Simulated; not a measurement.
**AgCl: response to strain**

AgCl is deformed so: equal xx and yy strain of -3 %. What stress and forces result, by LAPW, PAW and all-electron datasets made for the crystal?

Computed with an electronic-structure code (DFT PBEsol, scalar-relativistic, unless a step's input says otherwise).

**1. The structure to begin with**

It takes space group Pm-3m (No. 221, cubic). The conventional cell has a = 3.434 Å, b = 3.434 Å, c = 3.434 Å, α = 90.00°, β = 90.00°, γ = 90.00°. Ag (site symmetry m-3m) has 8 Cl at 2.97 Å as nearest neighbours. Cl (site symmetry m-3m) is surrounded by 8 Ag at 2.97 Å.

Structure file:

```
Ag Cl
1.0
     3.43397    0.00000    0.00000
     0.00000    3.43397    0.00000
     0.00000    0.00000    3.43397
Ag Cl
1 1
Direct
  0.00000 0.00000 0.00000
  0.50000 0.50000 0.50000
```

Atoms are numbered in the order of the input: Ag1, Cl2.

**2. After the deformation**

Space group Pm-3m before, P4/mmm after.

**3. Full-potential LAPW**

input.yaml reads:

```yaml
crystal:
  lattice:
    - [3.33095381, 0.0, 0.0]
    - [0.0, 3.33095381, 0.0]
    - [0.0, 0.0, 3.433973]
  atoms:
    - { symbol: Ag, position: [0.0, 0.0, 0.0] }
    - { symbol: Cl, position: [0.5, 0.5, 0.5] }
kpoints:
  mp_grid: { grid: [9, 9, 9] }
  band_path:
    path:
      - [0.0, 0.0, 0.0]
      - [0.0, 0.5, 0.0]
      - [0.5, 0.5, 0.0]
      - [0.0, 0.0, 0.0]
      - [0.0, 0.0, 0.5]
      - [0.0, 0.5, 0.5]
      - [0.5, 0.5, 0.5]
      - [0.0, 0.0, 0.5]
      - [0.0, 0.5, 0.0]
    npoints: 5
scf:
  occupations: { method: fermi_dirac, width: 0.01 }
hamiltonian:
  xc: pbesol
  pseudopotentials: { kind: all_electron, lapw: { basis_error: 0.001 } }
output:
  forces: true
  stress: true
  eigenvalues: true
```

The run is started by

```console
> dft run input.yaml --threads 1 --pin off --max-ram 3072MiB --backend cpu --events-out ev --progress --plain --runs-dir out
```

Output, cut to the lines that bear on the results:

```text
LAPW: plane waves up to 7.066 Å⁻¹, error target 1.0e-3 eV per atom; small_component_spin mean_spin; Cl in spheres of 1.318 Å, 15 of its electrons in bands, Dirac shells []; Ag in spheres of 1.597 Å, 19 of its electrons in bands, Dirac shells []
[...]
Pseudopotentials: kind: all_electron
Pseudopotential: Ag, LAPW, valence charge 19, Koelling and Harmon's equation, gaussian nucleus
Pseudopotential: Cl, LAPW, valence charge 15, Koelling and Harmon's equation, gaussian nucleus
Functional definition: PBEsol
[...]
Crystal: 2 atoms, lattice volume = 38.101 Å³
Basis set: ecut = 190.23976636900613 eV, 251 PW (Γ), exchange–correlation at level 2
Bands: 21, of which v1, the nominal top of the filled ones, is band 17 counted from 1 (16 counted from 0)
Symmetry: 16 space group operations
Space group: P4/mmm (ITA 123), of the structure as read, at distance tolerance 3.4e-5 Å
k-points: 75 of 729
[...]
SCF iter   1: F=—  HF=-157128.138145 eV  |F-HF|=—  |Δ(HF+E_count)|=         —  Δρ=2.27e-2  dr2=4.21e-1  ethr=1.24e-3  ⟨swp⟩=2.0  Hψ=10241  notcnv=0
[...]
the basis was enlarged: its passes take 317.5 KiB over the memory plan, 1 of 1 planned eigensolver slots
[...]
SCF iter   8: F=-157127.866082 eV  HF=-157127.866082 eV  |F-HF|=1.55e-8  |Δ(HF+E_count)|=   6.89e-8  Δρ=1.32e-5  dr2=8.33e-8  ethr=7.77e-9  ⟨swp⟩=2.0  Hψ=4575  notcnv=0
[...]
NSCF: frozen V_eff on 41 k-points
SCF converged after 8 iterations
Free energy (F): -157127.866082 eV
[...]
E sigma→0 (E₀):  -157127.866082 eV
Fermi energy:    10.609059 eV
[...]
--- Forces (eV/Å), atoms counted from 1 ---
  atom   1  Ag     0.00000000     0.00000000     0.00000000
  atom   2  Cl     0.00000000     0.00000000     0.00000000
[...]
--- Stress (GPa, compression-positive) ---
       -1.286013       0.000000       0.000000
        0.000000      -1.286013       0.000000
        0.000000       0.000000      -2.795239
  P = ⅓ Tr σ = -1.7891 GPa (-17.891 kbar)
--- Band table (eV; the first three rows and the last of 75) ---
  k-point 0: bands = ["-234.5774", "-173.7995", "-173.7881", "-173.7881", "-79.2942", "-42.8426", "-42.8426", "-42.8338", "-4.5755", "7.3310", "7.3793", "8.4354", "8.4354", "8.4622", "8.4750", "8.7749", "8.7749", "10.8178", "19.4045", "19.5727", "24.0202"]
[...]
```

It took 6.7 s on 1 thread of Intel Xeon 6975P-C (Granite Rapids), shared host; peak memory 0.36 GiB.

In short: pressure -1.79 GPa; gap 0.40 eV, indirect from Z to Γ.

**4. Frozen-core PAW**

input.yaml reads:

```yaml
crystal:
  lattice:
    - [3.33095381, 0.0, 0.0]
    - [0.0, 3.33095381, 0.0]
    - [0.0, 0.0, 3.433973]
  atoms:
    - { symbol: Ag, position: [0.0, 0.0, 0.0] }
    - { symbol: Cl, position: [0.5, 0.5, 0.5] }
kpoints:
  mp_grid: { grid: [9, 9, 9] }
scf:
  occupations: { method: fermi_dirac, width: 0.01 }
hamiltonian:
  xc: pbesol
  pseudopotentials: { kind: paw }
output:
  forces: true
  stress: true
  eigenvalues: true
  efg: { contact_densities: true }
```

The run is started by

```console
> dft run input.yaml --threads 1 --pin off --max-ram 3072MiB --backend cpu --events-out ev --progress --plain --runs-dir out
```

Output, cut to the lines that bear on the results:

```text
Ag: output.efg is read without spin–orbit coupling, which moves field gradients at and beside such atoms by some per cent and up to a factor of two; PAW files take it under magnetization.noncollinear and magnetization.spin_orbit
[...]
Pseudopotentials: kind: paw
Pseudopotential: Ag, paw, valence charge 19, recommended cutoff 420 eV (normal)
Pseudopotential: Cl, paw, valence charge 7, recommended cutoff 420 eV (normal)
[... 1 set-up line as earlier in the session ...]
[...]
Crystal: 2 atoms, lattice volume = 38.101 Å³
Basis set: ecut = 420 eV, 739 PW (Γ), exchange–correlation on 48×48×48 points (8 copies of the dense FFT grid, shifted against one another)
Bands: 17, of which v1, the nominal top of the filled ones, is band 13 counted from 1 (12 counted from 0)
[... 2 set-up lines as earlier in the session ...]
k-points: 75 of 729
[...]
  atom   1  Ag    -0.00000000     0.00000000     0.00000000
  atom   2  Cl     0.00000000     0.00000000     0.00000000
[...]
--- Stress (GPa, compression-positive) ---
       -1.285755       0.000000       0.000000
        0.000000      -1.285755       0.000000
        0.000000       0.000000      -2.794498
  P = ⅓ Tr σ = -1.7887 GPa (-17.887 kbar)
--- PAW observables at the nuclei: V_zz in 10²¹ V/m², potentials from the cell's mean, atoms counted from 1 ---
  atom   1  Ag V_zz =    -0.385135   η = 0.0000   by run symmetry: allowed
            electrostatic potential = -7476.795162 V   contact ρ = 946925.431067 e/Å³
  atom   2  Cl V_zz =    +1.514058   η = 0.0000   by run symmetry: allowed
            electrostatic potential = -1779.510538 V   contact ρ = 24021.611952 e/Å³
--- Band table (eV; the first three rows and the last of 75) ---
  k-point 0: bands = ["-80.3140", "-43.8631", "-43.8631", "-43.8536", "-5.5972", "6.3128", "6.3614", "7.4177", "7.4177", "7.4427", "7.4570", "7.7554", "7.7554", "9.7968", "18.3843", "18.5525", "23.0020"]
[...]
```

Run time: 2.1 s. Hardware: 1 thread of Intel Xeon 6975P-C (Granite Rapids), shared host; peak memory 0.4 GiB.

In short: pressure -1.79 GPa; gap on the k mesh 0.43 eV (an odd mesh misses the zone boundary); Vzz Ag1 -0.39 (η = 0.00), Cl2 1.51 (η = 0.00) (10²¹ V/m²).

**5. Datasets made for this crystal**

Changes to input.yaml since step 4:

```diff
@@ -14,3 +14,3 @@
   xc: pbesol
-  pseudopotentials: { kind: paw }
+  pseudopotentials: { kind: all_electron, datasets: crystal }
 output:
```

The run is started by

```console
> dft run input.yaml --threads 1 --pin off --max-ram 3072MiB --backend cpu --events-out ev --progress --plain --runs-dir out
```

Output, cut to the lines that bear on the results:

```text
[...]
Ag: output.efg is read without spin–orbit coupling, which moves field gradients at and beside such atoms by some per cent and up to a factor of two; PAW files take it under magnetization.noncollinear and magnetization.spin_orbit
[...]
[... 1 set-up line as earlier in the session ...]
Pseudopotential: Ag, paw, valence charge 19, recommended cutoff 260 eV (normal), Koelling and Harmon's equation, gaussian nucleus
Pseudopotential: Cl, paw, valence charge 7, recommended cutoff 260 eV (normal), Koelling and Harmon's equation, gaussian nucleus
[... 1 set-up line as earlier in the session ...]
[...]
Crystal: 2 atoms, lattice volume = 38.101 Å³
Basis set: ecut = 260 eV, 373 PW (Γ), exchange–correlation on 36×36×40 points (8 copies of the dense FFT grid, shifted against one another)
Bands: 13, of which v1, the nominal top of the filled ones, is band 9 counted from 1 (8 counted from 0)
[... 1 set-up line as earlier in the session ...]
[...]
  atom   1  Ag    -0.00000000     0.00000000     0.00000000
  atom   2  Cl     0.00000000     0.00000000     0.00000000
[...]
--- Stress (GPa, compression-positive) ---
       -1.284487       0.000000       0.000000
        0.000000      -1.284487       0.000000
        0.000000       0.000000      -2.792860
  P = ⅓ Tr σ = -1.7873 GPa (-17.873 kbar)
  It holds what live shells' own plane waves past their cutoff add
--- PAW observables at the nuclei: V_zz in 10²¹ V/m², potentials from the cell's mean, atoms counted from 1 ---
  atom   1  Ag V_zz =    -0.379696   η = 0.0000   by run symmetry: allowed
            electrostatic potential = -7474.831746 V   contact ρ = 946919.124358 e/Å³
  atom   2  Cl V_zz =    +1.504031   η = 0.0000   by run symmetry: allowed
            electrostatic potential = -1778.105764 V   contact ρ = 24046.246238 e/Å³
--- Band table (eV; the first three rows and the last of 75) ---
  k-point 0: bands = ["-4.5758", "7.3313", "7.3792", "8.4352", "8.4352", "8.4620", "8.4750", "8.7747", "8.7747", "10.8176", "19.4042"]
[...]
```

Run time: 4.5 s. Hardware: 1 thread of Intel Xeon 6975P-C (Granite Rapids), shared host; peak memory 0.49 GiB.

Result: pressure -1.79 GPa; gap on the k mesh 0.43 eV (an odd mesh misses the zone boundary); Vzz Ag1 -0.38 (η = 0.00), Cl2 1.50 (η = 0.00) (10²¹ V/m²).

**6. Side by side**

Stress (GPa, compression positive):

```
          method     xx     yy     zz    yz    xz    xy
            LAPW  -1.29  -1.29  -2.80  0.00  0.00  0.00
             PAW  -1.29  -1.29  -2.79  0.00  0.00  0.00
crystal datasets  -1.28  -1.28  -2.79  0.00  0.00  0.00
```

| method | pressure (GPa) | gap on the k mesh (eV) | Vzz Ag1 (10²¹ V/m²) | Vzz Cl2 (10²¹ V/m²) | SCF cycles, all passes |
| --- | --- | --- | --- | --- | --- |
| LAPW | -1.79 | 0.43 | – | – | 8 |
| PAW | -1.79 | 0.43 | -0.39 | 1.51 | 6 |
| crystal datasets | -1.79 | 0.43 | -0.38 | 1.50 | 8 |

**7. Summary of results**

| quantity | value |
| --- | --- |
| pressure | LAPW -1.79, PAW -1.79, crystal datasets -1.79 GPa |
| largest shear or deviatoric stress (LAPW) | 1.01 GPa |

The largest part of the stress beyond the pressure is 1.01 GPa in size, in the zz component; the atoms are carried along and not relaxed. No run of the undeformed cell stands beside it, so the pressure holds what the given cell had before the change. PAW: stress within 0.01 GPa of LAPW. Crystal datasets: stress within 0.01 GPa of LAPW.
